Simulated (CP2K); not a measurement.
# InPt (R-3m) in CP2K: reference runs, part 2 of 3

CP2K 2026.2. Earlier steps stand in the parts before.

### 5 Single point, PBEsol, 19.15 Å³/atom (volume scaled by 1.02)

File inpt_eos.inp:

```
&GLOBAL
  PROJECT inpt_eos
  RUN_TYPE ENERGY_FORCE
  PRINT_LEVEL LOW
&END GLOBAL
&FORCE_EVAL
  METHOD QS
  STRESS_TENSOR ANALYTICAL
  &DFT
    BASIS_SET_FILE_NAME BASIS_MOLOPT_UZH
    POTENTIAL_FILE_NAME POTENTIAL_UZH
    WFN_RESTART_FILE_NAME previous-RESTART.kp
    &MGRID
      CUTOFF 450
      REL_CUTOFF 60
      NGRIDS 4
    &END MGRID
    &QS
      METHOD GPW
      EPS_DEFAULT 1.0E-10
    &END QS
    &KPOINTS
      SCHEME MONKHORST-PACK 10 10 10
      GAMMA_CENTERED T
      SYMMETRY T
      SYMMETRY_BACKEND SPGLIB
    &END KPOINTS
    &SCF
      SCF_GUESS RESTART
      EPS_SCF 1.0E-6
      MAX_SCF 100
      ADDED_MOS 13
      CHOLESKY OFF
      EPS_EIGVAL 1.0E-7
      &DIAGONALIZATION ON
        ALGORITHM STANDARD
      &END DIAGONALIZATION
      &MIXING ON
        METHOD BROYDEN_MIXING
        ALPHA 0.4
        BETA 1.5
        NBUFFER 8
      &END MIXING
      &SMEAR ON
        METHOD FERMI_DIRAC
        ELECTRONIC_TEMPERATURE [K] 580.226
      &END SMEAR
    &END SCF
    &XC
      &XC_FUNCTIONAL
        &GGA_X_PBE_SOL
        &END GGA_X_PBE_SOL
        &GGA_C_PBE_SOL
        &END GGA_C_PBE_SOL
      &END XC_FUNCTIONAL
    &END XC
    &PRINT
      &KPOINTS ON
      &END KPOINTS
      &MULLIKEN ON
      &END MULLIKEN
      &MO ON
        ENERGIES T
        OCCUPATION_NUMBERS T
        &EACH
          QS_SCF 0
        &END EACH
        ADD_LAST NUMERIC
      &END MO
    &END PRINT
  &END DFT
  &SUBSYS
    &CELL
      ABC 4.7296177316 4.7296177316 4.7296177316
      ALPHA_BETA_GAMMA 39.3637523710 39.3637523695 39.3637523707
      PERIODIC XYZ
    &END CELL
    &COORD
      SCALED
      Pt  0.0000000000 0.0000000000 0.0000000000
      In  0.5000000000 0.5000000000 0.5000000000
    &END COORD
    &KIND Pt
      BASIS_SET TZVP-MOLOPT-PBE-GTH-q18
      POTENTIAL GTH-PBE-q18
    &END KIND
    &KIND In
      BASIS_SET TZVP-MOLOPT-PBE-GTH-q13
      POTENTIAL GTH-PBE-q13
    &END KIND
    &PRINT
      &ATOMIC_COORDINATES ON
      &END ATOMIC_COORDINATES
      &CELL ON
      &END CELL
    &END PRINT
  &END SUBSYS
  &PRINT
    &FORCES ON
    &END FORCES
    &STRESS_TENSOR ON
    &END STRESS_TENSOR
  &END PRINT
&END FORCE_EVAL
```

Launch:

```sh
OMP_NUM_THREADS=1 cp2k.psmp -i inpt_eos.inp -o inpt_eos.out
```

Wall time 3.9 min (1 thread of Arm Neoverse V2, shared host); peak memory 0.52 GiB.

Results (log left out):

```
Free energy            : -4798.2812 eV
Pressure               : -8.1 GPa
Band gap on the k mesh : none (metal or under the smearing width)
Mulliken charges       : Pt +0.09; In -0.09 e
```

Caveat: Mulliken charges move with the basis; the potentials were made for another functional, which shifts forces and pressure; the basis of atomic orbitals isn't converged, which shifts pressures, moduli and gaps.

### 6 Single point, PBEsol, 18.02 Å³/atom (volume scaled by 0.96)

Changes to inpt_eos.inp since step 5:

```diff
@@ -73,4 +73,4 @@
     &CELL
-      ABC 4.7296177316 4.7296177316 4.7296177316
-      ALPHA_BETA_GAMMA 39.3637523710 39.3637523695 39.3637523707
+      ABC 4.6349998846 4.6349998845 4.6349998847
+      ALPHA_BETA_GAMMA 39.3637523702 39.3637523702 39.3637523704
       PERIODIC XYZ
```

Potentials or basis: POTENTIAL_UZH Pt GTH-PBE-q18, In GTH-PBE-q13; TZVP-MOLOPT-PBE-GTH basis.

Launch:

```sh
OMP_NUM_THREADS=1 cp2k.psmp -i inpt_eos.inp -o inpt_eos.out
```

It took 3.7 min on 1 thread of Arm Neoverse V2, shared host; peak memory 0.51 GiB.

It converged, with:

```yaml
Free_energy: -4798.3423 eV
Pressure: -0.1 GPa
Band_gap_on_the_k_mesh: none (metal or under the smearing width)
Mulliken_charges: Pt +0.07; In -0.07 e
```

Caveat: Mulliken charges move with the basis; the potentials were made for another functional, which shifts forces and pressure; the basis of atomic orbitals isn't converged, which shifts pressures, moduli and gaps.

### 7 Single point, PBEsol, 19.53 Å³/atom (volume scaled by 1.04)

Changes to inpt_eos.inp since step 6:

```diff
@@ -73,4 +73,4 @@
     &CELL
-      ABC 4.6349998846 4.6349998845 4.6349998847
-      ALPHA_BETA_GAMMA 39.3637523702 39.3637523702 39.3637523704
+      ABC 4.7603303956 4.7603303956 4.7603303956
+      ALPHA_BETA_GAMMA 39.3637523698 39.3637523695 39.3637523707
       PERIODIC XYZ
```

Launch:

```sh
OMP_NUM_THREADS=1 cp2k.psmp -i inpt_eos.inp -o inpt_eos.out
```

It took 3.8 min on 1 thread of Arm Neoverse V2, shared host; peak memory 0.52 GiB.

It converged, with:

```yaml
Free_energy: -4798.2386 eV
Pressure: -10.1 GPa
Band_gap_on_the_k_mesh: none (metal or under the smearing width)
Mulliken_charges: Pt +0.10; In -0.10 e
```

Caveat: Mulliken charges move with the basis; the potentials were made for another functional, which shifts forces and pressure; the basis of atomic orbitals isn't converged, which shifts pressures, moduli and gaps.

### 8 Single point, PBEsol, 17.65 Å³/atom (volume scaled by 0.94)

Changes to inpt_eos.inp since step 7:

```diff
@@ -73,4 +73,4 @@
     &CELL
-      ABC 4.7603303956 4.7603303956 4.7603303956
-      ALPHA_BETA_GAMMA 39.3637523698 39.3637523695 39.3637523707
+      ABC 4.6025862375 4.6025862375 4.6025862375
+      ALPHA_BETA_GAMMA 39.3637523697 39.3637523691 39.3637523703
       PERIODIC XYZ
```

Launch:

```sh
OMP_NUM_THREADS=1 cp2k.psmp -i inpt_eos.inp -o inpt_eos.out
```

Wall time 3.9 min (1 thread of Arm Neoverse V2, shared host); peak memory 0.51 GiB.

Results (log left out):

```yaml
Free_energy: -4798.3348 eV
Pressure: 3.4 GPa
Band_gap_on_the_k_mesh: none (metal or under the smearing width)
Mulliken_charges: Pt +0.07; In -0.07 e
```

Caveat: Mulliken charges move with the basis; the potentials were made for another functional, which shifts forces and pressure; the basis of atomic orbitals isn't converged, which shifts pressures, moduli and gaps.

### 9 Single point, PBEsol, 19.90 Å³/atom (volume scaled by 1.06)

Changes to inpt_eos.inp since step 8:

```diff
@@ -73,4 +73,4 @@
     &CELL
-      ABC 4.6025862375 4.6025862375 4.6025862375
-      ALPHA_BETA_GAMMA 39.3637523697 39.3637523691 39.3637523703
+      ABC 4.7906517889 4.7906517889 4.7906517889
+      ALPHA_BETA_GAMMA 39.3637523697 39.3637523686 39.3637523705
       PERIODIC XYZ
```

Potentials or basis: POTENTIAL_UZH Pt GTH-PBE-q18, In GTH-PBE-q13; TZVP-MOLOPT-PBE-GTH basis.

Launch:

```sh
OMP_NUM_THREADS=1 cp2k.psmp -i inpt_eos.inp -o inpt_eos.out
```

inpt_eos.out:

```text

 CP2K| version string:                                       CP2K version 2026.2
 CP2K| Input file name                                              inpt_eos.inp

 GLOBAL| Force Environment number                                              1
 GLOBAL| Basis set file name                                    BASIS_MOLOPT_UZH
 GLOBAL| Potential file name                                       POTENTIAL_UZH
 GLOBAL| MM Potential file name                                     MM_POTENTIAL
 GLOBAL| Coordinate file name                                      __STD_INPUT__
 GLOBAL| Method name                                                        CP2K
 GLOBAL| Project name                                                   inpt_eos
 GLOBAL| Run type                                                   ENERGY_FORCE
 GLOBAL| FFT library                                                       FFTW3
[... 8 lines left out ...]
 GLOBAL| CPU model name                                                  UNKNOWN

 CELL| Volume [angstrom^3]:                                            39.801880
 CELL| Vector a [angstrom]:       4.791     0.000     0.000   |a| =     4.790652
 CELL| Vector b [angstrom]:       3.704     3.038     0.000   |b| =     4.790652
 CELL| Vector c [angstrom]:       3.704     1.325     2.734   |c| =     4.790652
 CELL| Angle (b,c), alpha [degree]:                                    39.363752
 CELL| Angle (a,c), beta  [degree]:                                    39.363752
 CELL| Angle (a,b), gamma [degree]:                                    39.363752
 CELL| Numerically orthorhombic:                                              NO
 CELL| Periodicity                                                           XYZ

 CELL_REF| Volume [angstrom^3]:                                        39.801880
 CELL_REF| Vector a [angstrom     4.791     0.000     0.000   |a| =     4.790652
 CELL_REF| Vector b [angstrom     3.704     3.038     0.000   |b| =     4.790652
 CELL_REF| Vector c [angstrom     3.704     1.325     2.734   |c| =     4.790652
 CELL_REF| Angle (b,c), alpha [degree]:                                39.363752
 CELL_REF| Angle (a,c), beta  [degree]:                                39.363752
 CELL_REF| Angle (a,b), gamma [degree]:                                39.363752
 CELL_REF| Numerically orthorhombic:                                          NO
 CELL_REF| Periodicity                                                       XYZ
[... 12 lines left out ...]
                             - Atoms:                                          2
                             - Shell sets:                                     2
                             - Shells:                                        21
                             - Primitive Cartesian functions:                 12
                             - Cartesian basis functions:                     81
                             - Spherical basis functions:                     69

  Maximum angular momentum of- Orbital basis functions:                        3
                             - Local part of the GTH pseudopotential:          2
                             - Non-local part of the GTH pseudopotential:      5

 MODULE QUICKSTEP: ATOMIC COORDINATES IN ANGSTROM

   Atom Kind Element         X             Y             Z       Z(eff)     Mass
      1    1 Pt   78      0.000000      0.000000      0.000000  18.0000 195.0840
      2    2 In   49      6.099146      2.181634      1.367193  13.0000 114.8180

 SCF PARAMETERS         Density guess:                                   RESTART
                        --------------------------------------------------------
                        max_scf:                                             100
[... 7 lines left out ...]
                        --------------------------------------------------------
                        level_shift [a.u.]:                             0.000000
                        added MOs                                        13    0
                        --------------------------------------------------------
                        Mixing method:                            BROYDEN_MIXING
[... 11 lines left out ...]
 *******************************************************************************
 BRILLOUIN| K-point scheme                                        Monkhorst-Pack
 BRILLOUIN| K-Point grid                                            10   10   10
[... 50 lines left out ...]

 Extrapolation method: initial_guess

 Number of electrons:                                                         31
 Number of occupied orbitals:                                                 16
 Number of molecular orbitals:                                                29

 Number of orbital functions:                                                 69
 Number of independent orbital functions:                                     69

 SCF WAVEFUNCTION OPTIMIZATION

  Step     Update method      Time    Convergence         Total energy    Change
  ------------------------------------------------------------------------------
     1 NoMix/Diag. 0.40E+00   12.4     0.30282329      -176.6065672351 -1.77E+02
     2 Broy./Diag. 0.40E+00   11.1     0.10934954      -175.5658906569  1.04E+00
     3 Broy./Diag. 0.40E+00   11.1     0.14800802      -176.3886557648 -8.23E-01
     4 Broy./Diag. 0.40E+00   10.4     0.10035526      -176.6416956331 -2.53E-01
     5 Broy./Diag. 0.40E+00   10.3     0.02131480      -176.3466179285  2.95E-01
     6 Broy./Diag. 0.40E+00   10.3     0.01172208      -176.3524408783 -5.82E-03
     7 Broy./Diag. 0.40E+00   10.3     0.00320722      -176.3230895570  2.94E-02
     8 Broy./Diag. 0.40E+00   10.9     0.00041852      -176.3326193849 -9.53E-03
     9 Broy./Diag. 0.40E+00   11.1     0.00027552      -176.3312307515  1.39E-03
    10 Broy./Diag. 0.40E+00   11.2     0.00005698      -176.3302365614  9.94E-04
    11 Broy./Diag. 0.40E+00   11.2     0.00003957      -176.3301969784  3.96E-05
    12 Broy./Diag. 0.40E+00   11.2     0.00000227      -176.3301471375  4.98E-05
    13 Broy./Diag. 0.40E+00   11.2     0.00000164      -176.3301458549  1.28E-06
    14 Broy./Diag. 0.40E+00   11.2     0.00000343      -176.3301432075  2.65E-06
    15 Broy./Diag. 0.40E+00   10.6     0.00000036      -176.3301413356  1.87E-06

  *** SCF run converged in    15 steps ***

  Electronic density on regular grids:        -30.9999998851        0.0000001149
  Core density on regular grids:               30.9999999976       -0.0000000024
  Total charge density on r-space grids:        0.0000001125
  Total charge density g-space grids:           0.0000001125

  Overlap energy of the core charge distribution:               0.00000000001787
  Self energy of the core charge distribution:               -272.67258960533877
  Core Hamiltonian energy:                                     68.56847326678565
  Hartree energy:                                              46.70058035923956
  Exchange-correlation energy:                                -18.92630711351530
  Electronic entropic energy:                                  -0.00029824313125
  Fermi energy:                                                 0.37884990958480

  Total energy:                                              -176.33014133564825
  Total energy (extrapolated to T->0):                       -176.32999221408264

 MO| EIGENVALUES AND OCCUPATION NUMBERS FOR K POINT 1
 MO|
 MO|  Index      Eigenvalue [a.u.]        Eigenvalue [eV]             Occupation
 MO|      1              -3.210000             -87.348545               2.000000
 MO|      2              -1.550624             -42.194636               2.000000
 MO|      3              -1.542243             -41.966571               2.000000
 MO|      4              -1.542243             -41.966571               2.000000
 MO|      5              -0.154702              -4.209653               2.000000
 MO|      6              -0.154092              -4.193053               2.000000
[... 481 lines left out ...]
 MO|     28               1.246877              33.929247               0.000000
 MO|     29               1.248631              33.976982               0.000000
 MO| Sum:                                                              31.969516
 MO| E(Fermi):            0.378850 a.u.         10.309030 eV

 [... the levels of further k-points ...]

 !-----------------------------------------------------------------------------!
                     Mulliken Population Analysis

 #  Atom  Element  Kind  Atomic population                           Net charge
       1     Pt       1         17.897171                              0.102829
       2     In       2         13.102829                             -0.102829
 # Total charge                             31.000000                 -0.000000

 !-----------------------------------------------------------------------------!

 ENERGY| Total FORCE_EVAL ( QS ) energy [hartree]           -176.330141788079885

 FORCES| Atomic forces [hartree/bohr]
 FORCES|   Atom     x               y               z               |f|
 FORCES|      1 -4.28563634E-09 -1.11388675E-09 -3.62299639E-09   5.72132200E-09
 FORCES|      2  4.29125868E-09  1.11296183E-09  3.62431144E-09   5.72618709E-09
 FORCES| Sum     5.62234229E-12 -9.24924943E-13  1.31504995E-12
 FORCES| Total atomic force                                       5.84769830E-12

 STRESS| Analytical stress tensor [bar]
 STRESS|                        x                   y                   z
 STRESS|      x       -1.26296788498E+05  -4.74108525174E+03  -2.97111329323E+03
 STRESS|      y       -4.74108525174E+03  -1.14738240818E+05  -1.06278309931E+03
 STRESS|      z       -2.97111329323E+03  -1.06278309931E+03  -1.13708409382E+05
 STRESS| 1/3 Trace                                            -1.18247812899E+05
 STRESS| Determinant                                          -1.64407518118E+15

 STRESS| Eigenvectors and eigenvalues of the analytical stress tensor [bar]
 STRESS|                        1                   2                   3
 STRESS| Eigenvalues  -1.28658676189E+05  -1.13042407994E+05  -1.13042354515E+05
 STRESS|      x           0.921278922342     -0.311243675297     -0.233179162525
 STRESS|      y           0.329540161609      0.306377418059      0.893048800229
 STRESS|      z           0.206514961043      0.899588935176     -0.384826348597
```

Run time: 3.1 min. Hardware: 1 thread of Arm Neoverse V2, shared host; peak memory 0.51 GiB.

What came out:

```
Free energy            : -4798.1872 eV
Pressure               : -11.8 GPa
Band gap on the k mesh : none (metal or under the smearing width)
Mulliken charges       : Pt +0.10; In -0.10 e
```

Caveat: Mulliken charges move with the basis; the potentials were made for another functional, which shifts forces and pressure; the basis of atomic orbitals isn't converged, which shifts pressures, moduli and gaps.

### 10 Equation of state, PBEsol

Potentials or basis: POTENTIAL_UZH Pt GTH-PBE-q18, In GTH-PBE-q13; TZVP-MOLOPT-PBE-GTH basis.

This step only gathers the single runs of the series.

Results:

```
Equilibrium volume                        : 18.01 Å³/atom
Bulk modulus at fixed shape and positions : 156 GPa
Pressure derivative of the bulk modulus   : 5.5
```

Energy against volume, from the lowest point:
| volume (Å³/atom) | energy (meV/atom) |
| --- | --- |
| 17.648 | 3.76 |
| 18.023 | 0.00 |
| 18.399 | 3.82 |
| 18.774 | 14.28 |
| 19.150 | 30.56 |
| 19.525 | 51.87 |
| 19.901 | 77.59 |

Caveat: the cell was scaled at fixed shape and fractional positions, which overstates the stiffness of a crystal with free parameters, most of all of layers and chains; the potentials were made for another functional, which shifts forces and pressure; the basis of atomic orbitals isn't converged, which shifts pressures, moduli and gaps. Spin-orbit coupling is left out, which matters for the levels of Pt.

[end of part 2 of 3]
